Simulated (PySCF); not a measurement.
**Beryllium: the same states on changed settings**

Aim: see what changed settings do to total energies and their difference. The change: initial guess minao, at most 50 SCF cycles, level shift 0.5 hartree. A sound run of the same states serves as the yardstick.

Program: PySCF 2.14.0. Level of theory: unrestricted determinants in a Gaussian basis, no spin-orbit coupling in the energies. These are calculated values, not measurements, unless marked.

**1. What is computed**

```
Element                                   : beryllium (Z = 4)
Basis                                     : Sapporo-DZP-2012 (4s2p, 10 functions)
Hamiltonian                               : the spin-free X2C one-electron Hamiltonian (Gaussian nucleus)
State 1                                   : Be: [He] 2s2, closed-shell 1S
State 2                                   : Be⁺: [He] 2s1, 2S determinant
Methods                                   : UHF, MN15, r2SCAN, MP2, CCSD(T)
Core shells frozen in the correlated runs : valence: 1s2 (for Be)
```

Outer shells as boxes (Hund's rule):

Be [He] 2s2
```
[He] core
2s [↑↓]
```

Be+ [He] 2s1
```
[He] core
2s [↑ ]
```

The sound run (Sapporo-DZP-2012, scalar relativity by spin-free X2C-1e, symmetry-adapted start, fine grid, valence correlation) gave:

```
species             method  energy (hartree)
     Be                UHF         -14.57193
     Be               MN15         -14.65756
     Be             r2SCAN         -14.64828
     Be      MP2 (valence)         -14.59472
     Be  CCSD(T) (valence)         -14.61644
    Be⁺                UHF         -14.27642
    Be⁺               MN15         -14.32859
    Be⁺             r2SCAN         -14.32517
```

One driver process ran all states and methods and kept the integrals in memory. Each run is shown as a PySCF script that sums up its settings (the driver passes frozen orbitals as a list and adds second-order terms of double hybrids); the logs are those of the runs themselves.

It was started by

```bash
OMP_NUM_THREADS=1 python atomrun2.py TASK.json OUT
```

**2. Changed run, Be: the ladder of methods**

#### UHF

input.py reads:

```python
from pyscf import gto, scf, dft, mp, cc
import basis_set_exchange as bse
mol = gto.M(atom="Be 0 0 0", charge=0, spin=0, symmetry="D2h",
            basis=gto.basis.parse(bse.get_basis("Sapporo-DZP-2012", elements=["Be"], fmt="nwchem", header=False)),
            nucmod="G")
mf = scf.UHF(mol).sfx2c1e()
mf.irrep_nelec = {'Ag': (2, 2)}
mf.init_guess = "minao"
mf.max_cycle = 50
mf.level_shift = 0.5
mf.conv_check = False  # no last unshifted cycle
mf.kernel()
```

The log of the run:

```text
damping factor = 0
level_shift factor = 0.5
DIIS = <class 'pyscf.scf.diis.CDIIS'>
diis_start_cycle = 1
diis_space = 10
diis_damp = 0
SCF conv_tol = 1e-09
SCF conv_tol_grad = None
number electrons alpha = 2  beta = 2
irrep_nelec {'Ag': (2, 2), 'B1u': (0, 0), 'B2u': (0, 0), 'B3u': (0, 0)}
alpha HOMO (Ag) = -0.300543595222836  LUMO (B2u) = 0.630535562252518
  HOMO = -0.300543595223  LUMO = 0.630535562253  gap/eV = 25.33595
cycle= 1 E= -14.5711791334438  delta_E= -0.00189  |g|= 0.0187  |ddm|= 0.0711
alpha HOMO (Ag) = -0.304006318945231  LUMO (B2u) = 0.625183656803778
  HOMO = -0.304006318945  LUMO = 0.625183656804  gap/eV = 25.28455
cycle= 2 E= -14.5716563439448  delta_E= -0.000477  |g|= 0.0107  |ddm|= 0.0461
alpha HOMO (Ag) = -0.307693815993513  LUMO (B2u) = 0.618804835299306
  HOMO = -0.307693815994  LUMO = 0.618804835299  gap/eV = 25.21131
cycle= 3 E= -14.5718574971228  delta_E= -0.000201  |g|= 0.00559  |ddm|= 0.0349
alpha HOMO (Ag) = -0.308621651846648  LUMO (B2u) = 0.617130429248904
  HOMO = -0.308621651847  LUMO = 0.617130429249  gap/eV = 25.19100
cycle= 4 E= -14.5719157076575  delta_E= -5.82e-05  |g|= 0.00267  |ddm|= 0.0201
alpha HOMO (Ag) = -0.308673193873117  LUMO (B2u) = 0.617055616300231
  HOMO = -0.308673193873  LUMO = 0.6170556163  gap/eV = 25.19036
cycle= 5 E= -14.5719289867183  delta_E= -1.33e-05  |g|= 0.00126  |ddm|= 0.0096
alpha HOMO (Ag) = -0.308669583779251  LUMO (B2u) = 0.617054304470053
  HOMO = -0.308669583779  LUMO = 0.61705430447  gap/eV = 25.19023
cycle= 6 E= -14.5719319569366  delta_E= -2.97e-06  |g|= 0.000597  |ddm|= 0.00453
alpha HOMO (Ag) = -0.308670056400393  LUMO (B2u) = 0.617054155283025
  HOMO = -0.3086700564  LUMO = 0.617054155283  gap/eV = 25.19024
cycle= 7 E= -14.571932622547  delta_E= -6.66e-07  |g|= 0.000283  |ddm|= 0.00214
alpha HOMO (Ag) = -0.308669983203093  LUMO (B2u) = 0.617054099525121
  HOMO = -0.308669983203  LUMO = 0.617054099525  gap/eV = 25.19024
cycle= 8 E= -14.5719327716669  delta_E= -1.49e-07  |g|= 0.000134  |ddm|= 0.00101
alpha HOMO (Ag) = -0.308669855341602  LUMO (B2u) = 0.617054065152136
  HOMO = -0.308669855342  LUMO = 0.617054065152  gap/eV = 25.19023
cycle= 9 E= -14.5719328050588  delta_E= -3.34e-08  |g|= 6.32e-05  |ddm|= 0.00048
alpha HOMO (Ag) = -0.308669755240359  LUMO (B2u) = 0.617054043419707
  HOMO = -0.30866975524  LUMO = 0.61705404342  gap/eV = 25.19023
cycle= 10 E= -14.5719328125305  delta_E= -7.47e-09  |g|= 2.99e-05  |ddm|= 0.000227
alpha HOMO (Ag) = -0.308669684927442  LUMO (B2u) = 0.617054029146113
  HOMO = -0.308669684927  LUMO = 0.617054029146  gap/eV = 25.19023
cycle= 11 E= -14.5719328142003  delta_E= -1.67e-09  |g|= 1.41e-05  |ddm|= 0.000107
alpha HOMO (Ag) = -0.308669417923285  LUMO (B2u) = 0.617053976652307
  HOMO = -0.308669417923  LUMO = 0.617053976652  gap/eV = 25.19022
cycle= 12 E= -14.5719328145713  delta_E= -3.71e-10  |g|= 6.68e-06  |ddm|= 5.05e-05
converged SCF energy = -14.5719328145713  <S^2> = -8.8817842e-16  2S+1 = 1
```

It took 0.06 s on 1 thread of Neoverse-V1, shared host, the integrals not counted.

Orbital energies by shell (radii are means over both spins):

```
shell  electrons  mean orbital energy (eV)  spread (eV)  rms radius (bohr)
   1s          2                   -128.93            0              0.482
   2s          2                    -8.399            0               2.90
```

⟨S²⟩ = 0.000, ⟨L²⟩ = 0.00.

#### MN15

input.py differs from the last one in:

```diff
@@ -5,3 +5,3 @@
             nucmod="G")
-mf = scf.UHF(mol).sfx2c1e()
+mf = dft.UKS(mol, xc="MN15").sfx2c1e()
 mf.irrep_nelec = {'Ag': (2, 2)}
```

The log of the run:

```text
damping factor = 0
level_shift factor = 0.5
DIIS = <class 'pyscf.scf.diis.CDIIS'>
diis_start_cycle = 1
diis_space = 10
diis_damp = 0
SCF conv_tol = 1e-09
SCF conv_tol_grad = None
number electrons alpha = 2  beta = 2
irrep_nelec {'Ag': (2, 2), 'B1u': (0, 0), 'B2u': (0, 0), 'B3u': (0, 0)}
XC functionals = MN15
    H. S. Yu, X. He, S. L. Li, and D. G. Truhlar.,  Chem. Sci. 7, 5032-5051 (2016)
    H. S. Yu, X. He, S. L. Li, and D. G. Truhlar.,  Chem. Sci. 7, 5032-5051 (2016)
alpha HOMO (Ag) = -0.235502116283977  LUMO (B2u) = 0.506561781619992
  HOMO = -0.235502116284  LUMO = 0.50656178162  gap/eV = 20.19259
cycle= 1 E= -14.6572151774551  delta_E= -0.00257  |g|= 0.0155  |ddm|= 0.0814
alpha HOMO (Ag) = -0.240781721878782  LUMO (B2u) = 0.501265613986353
  HOMO = -0.240781721879  LUMO = 0.501265613986  gap/eV = 20.19214
cycle= 2 E= -14.6574615179921  delta_E= -0.000246  |g|= 0.0064  |ddm|= 0.0387
alpha HOMO (Ag) = -0.243250681417931  LUMO (B2u) = 0.497521627477168
  HOMO = -0.243250681418  LUMO = 0.497521627477  gap/eV = 20.15744
cycle= 3 E= -14.65752888183  delta_E= -6.74e-05  |g|= 0.0034  |ddm|= 0.0202
alpha HOMO (Ag) = -0.24472434375001  LUMO (B2u) = 0.495349268934121
  HOMO = -0.24472434375  LUMO = 0.495349268934  gap/eV = 20.13843
cycle= 4 E= -14.6575472276953  delta_E= -1.83e-05  |g|= 0.00188  |ddm|= 0.0103
alpha HOMO (Ag) = -0.244734076691366  LUMO (B2u) = 0.495328348867115
  HOMO = -0.244734076691  LUMO = 0.495328348867  gap/eV = 20.13812
cycle= 5 E= -14.6575527667715  delta_E= -5.54e-06  |g|= 0.00104  |ddm|= 0.00551
alpha HOMO (Ag) = -0.24476793781472  LUMO (B2u) = 0.495255692464691
  HOMO = -0.244767937815  LUMO = 0.495255692465  gap/eV = 20.13707
cycle= 6 E= -14.6575544132364  delta_E= -1.65e-06  |g|= 0.00058  |ddm|= 0.00295
alpha HOMO (Ag) = -0.244768103244563  LUMO (B2u) = 0.495255649803358
  HOMO = -0.244768103245  LUMO = 0.495255649803  gap/eV = 20.13707
cycle= 7 E= -14.6575549226214  delta_E= -5.09e-07  |g|= 0.000322  |ddm|= 0.00164
alpha HOMO (Ag) = -0.244768047407368  LUMO (B2u) = 0.495255615027231
  HOMO = -0.244768047407  LUMO = 0.495255615027  gap/eV = 20.13707
cycle= 8 E= -14.6575550799823  delta_E= -1.57e-07  |g|= 0.000179  |ddm|= 0.000912
alpha HOMO (Ag) = -0.244768010668812  LUMO (B2u) = 0.495255600169518
  HOMO = -0.244768010669  LUMO = 0.49525560017  gap/eV = 20.13707
cycle= 9 E= -14.6575551286222  delta_E= -4.86e-08  |g|= 9.97e-05  |ddm|= 0.000507
alpha HOMO (Ag) = -0.244767984371473  LUMO (B2u) = 0.495255592508005
  HOMO = -0.244767984371  LUMO = 0.495255592508  gap/eV = 20.13707
cycle= 10 E= -14.6575551436557  delta_E= -1.5e-08  |g|= 5.54e-05  |ddm|= 0.000282
alpha HOMO (Ag) = -0.24476796811378  LUMO (B2u) = 0.495255588432787
  HOMO = -0.244767968114  LUMO = 0.495255588433  gap/eV = 20.13707
cycle= 11 E= -14.6575551483005  delta_E= -4.64e-09  |g|= 3.08e-05  |ddm|= 0.000157
alpha HOMO (Ag) = -0.244767918748561  LUMO (B2u) = 0.495255578489431
  HOMO = -0.244767918749  LUMO = 0.495255578489  gap/eV = 20.13707
cycle= 12 E= -14.6575551497285  delta_E= -1.43e-09  |g|= 1.71e-05  |ddm|= 8.67e-05
alpha HOMO (Ag) = -0.244767932929956  LUMO (B2u) = 0.495255580998574
  HOMO = -0.24476793293  LUMO = 0.495255580999  gap/eV = 20.13707
cycle= 13 E= -14.6575551501729  delta_E= -4.44e-10  |g|= 9.52e-06  |ddm|= 4.85e-05
converged SCF energy = -14.6575551501729  <S^2> = -3.9968029e-15  2S+1 = 1
```

It took 0.15 s on 1 thread of Neoverse-V1, shared host, the integrals not counted.

#### r2SCAN

input.py differs from the last one in:

```diff
@@ -5,3 +5,3 @@
             nucmod="G")
-mf = dft.UKS(mol, xc="MN15").sfx2c1e()
+mf = dft.UKS(mol, xc="R2SCAN").sfx2c1e()
 mf.irrep_nelec = {'Ag': (2, 2)}
```

The log of the run:

```text
damping factor = 0
level_shift factor = 0.5
DIIS = <class 'pyscf.scf.diis.CDIIS'>
diis_start_cycle = 1
diis_space = 10
diis_damp = 0
SCF conv_tol = 1e-09
SCF conv_tol_grad = None
number electrons alpha = 2  beta = 2
irrep_nelec {'Ag': (2, 2), 'B1u': (0, 0), 'B2u': (0, 0), 'B3u': (0, 0)}
XC functionals = R2SCAN
    J. W. Furness, A. D. Kaplan, J. Ning, J. P. Perdew, and J. Sun.,  J. Phys. Chem. Lett. 11, 8208-8215 (2020)
    J. W. Furness, A. D. Kaplan, J. Ning, J. P. Perdew, and J. Sun.,  J. Phys. Chem. Lett. 11, 9248-9248 (2020)
    J. W. Furness, A. D. Kaplan, J. Ning, J. P. Perdew, and J. Sun.,  J. Phys. Chem. Lett. 11, 8208-8215 (2020)
    J. W. Furness, A. D. Kaplan, J. Ning, J. P. Perdew, and J. Sun.,  J. Phys. Chem. Lett. 11, 9248-9248 (2020)
alpha HOMO (Ag) = -0.201185587635781  LUMO (B2u) = 0.463756032075919
  HOMO = -0.201185587636  LUMO = 0.463756032076  gap/eV = 18.09398
cycle= 1 E= -14.6479653058992  delta_E= -0.00148  |g|= 0.0121  |ddm|= 0.0732
alpha HOMO (Ag) = -0.206383675129857  LUMO (B2u) = 0.458800864114884
  HOMO = -0.20638367513  LUMO = 0.458800864115  gap/eV = 18.10059
cycle= 2 E= -14.6481916376717  delta_E= -0.000226  |g|= 0.0061  |ddm|= 0.0374
alpha HOMO (Ag) = -0.210262779445354  LUMO (B2u) = 0.454815253147395
  HOMO = -0.210262779445  LUMO = 0.454815253147  gap/eV = 18.09770
cycle= 3 E= -14.6482543102926  delta_E= -6.27e-05  |g|= 0.0034  |ddm|= 0.0192
alpha HOMO (Ag) = -0.211158296225463  LUMO (B2u) = 0.453891366341581
  HOMO = -0.211158296225  LUMO = 0.453891366342  gap/eV = 18.09692
cycle= 4 E= -14.6482737360173  delta_E= -1.94e-05  |g|= 0.00195  |ddm|= 0.0105
alpha HOMO (Ag) = -0.211314307703488  LUMO (B2u) = 0.453733763830232
  HOMO = -0.211314307703  LUMO = 0.45373376383  gap/eV = 18.09688
cycle= 5 E= -14.6482799634717  delta_E= -6.23e-06  |g|= 0.00114  |ddm|= 0.00583
alpha HOMO (Ag) = -0.211318318049517  LUMO (B2u) = 0.453730988252383
  HOMO = -0.21131831805  LUMO = 0.453730988252  gap/eV = 18.09691
cycle= 6 E= -14.6482820321743  delta_E= -2.07e-06  |g|= 0.000659  |ddm|= 0.00333
alpha HOMO (Ag) = -0.211318902977845  LUMO (B2u) = 0.453730985159263
  HOMO = -0.211318902978  LUMO = 0.453730985159  gap/eV = 18.09693
cycle= 7 E= -14.6482827223711  delta_E= -6.9e-07  |g|= 0.00038  |ddm|= 0.00193
alpha HOMO (Ag) = -0.211319053523599  LUMO (B2u) = 0.453730993997061
  HOMO = -0.211319053524  LUMO = 0.453730993997  gap/eV = 18.09693
cycle= 8 E= -14.6482829516443  delta_E= -2.29e-07  |g|= 0.000219  |ddm|= 0.00111
alpha HOMO (Ag) = -0.21131910059478  LUMO (B2u) = 0.453730997512747
  HOMO = -0.211319100595  LUMO = 0.453730997513  gap/eV = 18.09693
cycle= 9 E= -14.6482830278075  delta_E= -7.62e-08  |g|= 0.000126  |ddm|= 0.000639
alpha HOMO (Ag) = -0.211319113593798  LUMO (B2u) = 0.453730999305467
  HOMO = -0.211319113594  LUMO = 0.453730999305  gap/eV = 18.09694
cycle= 10 E= -14.6482830531057  delta_E= -2.53e-08  |g|= 7.28e-05  |ddm|= 0.000368
alpha HOMO (Ag) = -0.211319116079829  LUMO (B2u) = 0.453731000341322
  HOMO = -0.21131911608  LUMO = 0.453731000341  gap/eV = 18.09694
cycle= 11 E= -14.6482830615066  delta_E= -8.4e-09  |g|= 4.19e-05  |ddm|= 0.000212
alpha HOMO (Ag) = -0.211319115533027  LUMO (B2u) = 0.453731000998927
  HOMO = -0.211319115533  LUMO = 0.453731000999  gap/eV = 18.09694
cycle= 12 E= -14.6482830642951  delta_E= -2.79e-09  |g|= 2.41e-05  |ddm|= 0.000122
alpha HOMO (Ag) = -0.211319110151825  LUMO (B2u) = 0.453731002552851
  HOMO = -0.211319110152  LUMO = 0.453731002553  gap/eV = 18.09694
cycle= 13 E= -14.6482830652189  delta_E= -9.24e-10  |g|= 1.39e-05  |ddm|= 7.03e-05
converged SCF energy = -14.6482830652189  <S^2> = -3.9968029e-15  2S+1 = 1
```

It took 0.14 s on 1 thread of Neoverse-V1, shared host, the integrals not counted.

#### MP2 (valence)

input.py differs from the last one in:

```diff
@@ -5,3 +5,3 @@
             nucmod="G")
-mf = dft.UKS(mol, xc="R2SCAN").sfx2c1e()
+mf = scf.UHF(mol).sfx2c1e()
 mf.irrep_nelec = {'Ag': (2, 2)}
@@ -12 +12,2 @@
 mf.kernel()
+mp.UMP2(mf, frozen=1).kernel()
```

This step left no log, only its results.

It took 0.01 s on 1 thread of Neoverse-V1, shared host, the integrals not counted.

With 2 electrons correlated, the MP2 correlation energy is -0.01072 hartree (0.00000 same spin, -0.01072 opposite spin); the SCS form gives -0.01287. Largest pairs of shells: 2s-2s -0.0107.

#### CCSD(T) (valence)

input.py differs from the last one in:

```diff
@@ -12,2 +12,3 @@
 mf.kernel()
-mp.UMP2(mf, frozen=1).kernel()
+mycc = cc.CCSD(mf, frozen=1).run()
+mycc.ccsd_t()
```

The log of the run:

```text
CC2 = 0
CCSD nocc = 1, nmo = 9
frozen orbitals [0]
max_cycle = 100
direct = 0
conv_tol = 1e-08
conv_tol_normt = 1e-06
diis_space = 8
diis_start_cycle = 0
Init t2, MP2 energy = -14.594719738891  E_corr(MP2) -0.0227869243197174
Init E_corr(CCSD) = -0.0227869243966465
cycle = 1  E_corr(CCSD) = -0.0340239594326537  dE = -0.011237035  norm(t1,t2) = 0.0826412
cycle = 2  E_corr(CCSD) = -0.0394473583312707  dE = -0.0054233989  norm(t1,t2) = 0.0415517
cycle = 3  E_corr(CCSD) = -0.0445770493276949  dE = -0.005129691  norm(t1,t2) = 0.0207631
cycle = 4  E_corr(CCSD) = -0.0444457340586573  dE = 0.000131315269  norm(t1,t2) = 0.00130239
cycle = 5  E_corr(CCSD) = -0.0445190245319374  dE = -7.32904733e-05  norm(t1,t2) = 0.000265486
cycle = 6  E_corr(CCSD) = -0.0445114199777517  dE = 7.60455419e-06  norm(t1,t2) = 4.07506e-05
cycle = 7  E_corr(CCSD) = -0.0445092229667761  dE = 2.19701098e-06  norm(t1,t2) = 9.06661e-06
cycle = 8  E_corr(CCSD) = -0.0445092359592969  dE = -1.29925208e-08  norm(t1,t2) = 4.64846e-08
cycle = 9  E_corr(CCSD) = -0.0445092258209518  dE = 1.01383451e-08  norm(t1,t2) = 7.49645e-09
cycle = 10  E_corr(CCSD) = -0.0445092369614264  dE = -1.11404746e-08  norm(t1,t2) = 3.58538e-08
cycle = 11  E_corr(CCSD) = -0.0445092344535653  dE = 2.50786113e-09  norm(t1,t2) = 1.03793e-08
CCSD converged
E(CCSD) = -14.61644204902487  E_corr = -0.04450923445356528
```

Time after the integrals: 0.05 s (1 thread of Neoverse-V1, shared host).

CCSD correlation -0.04451 hartree, triples 0.00000; total -14.616442. T1 = 0.018, largest double amplitude 0.184. With two correlated electrons the triples vanish and CCSD is exact in this space.

A double-excitation amplitude exceeds 0.15, a sign of near-degeneracy.

[end of part 1 of 2]
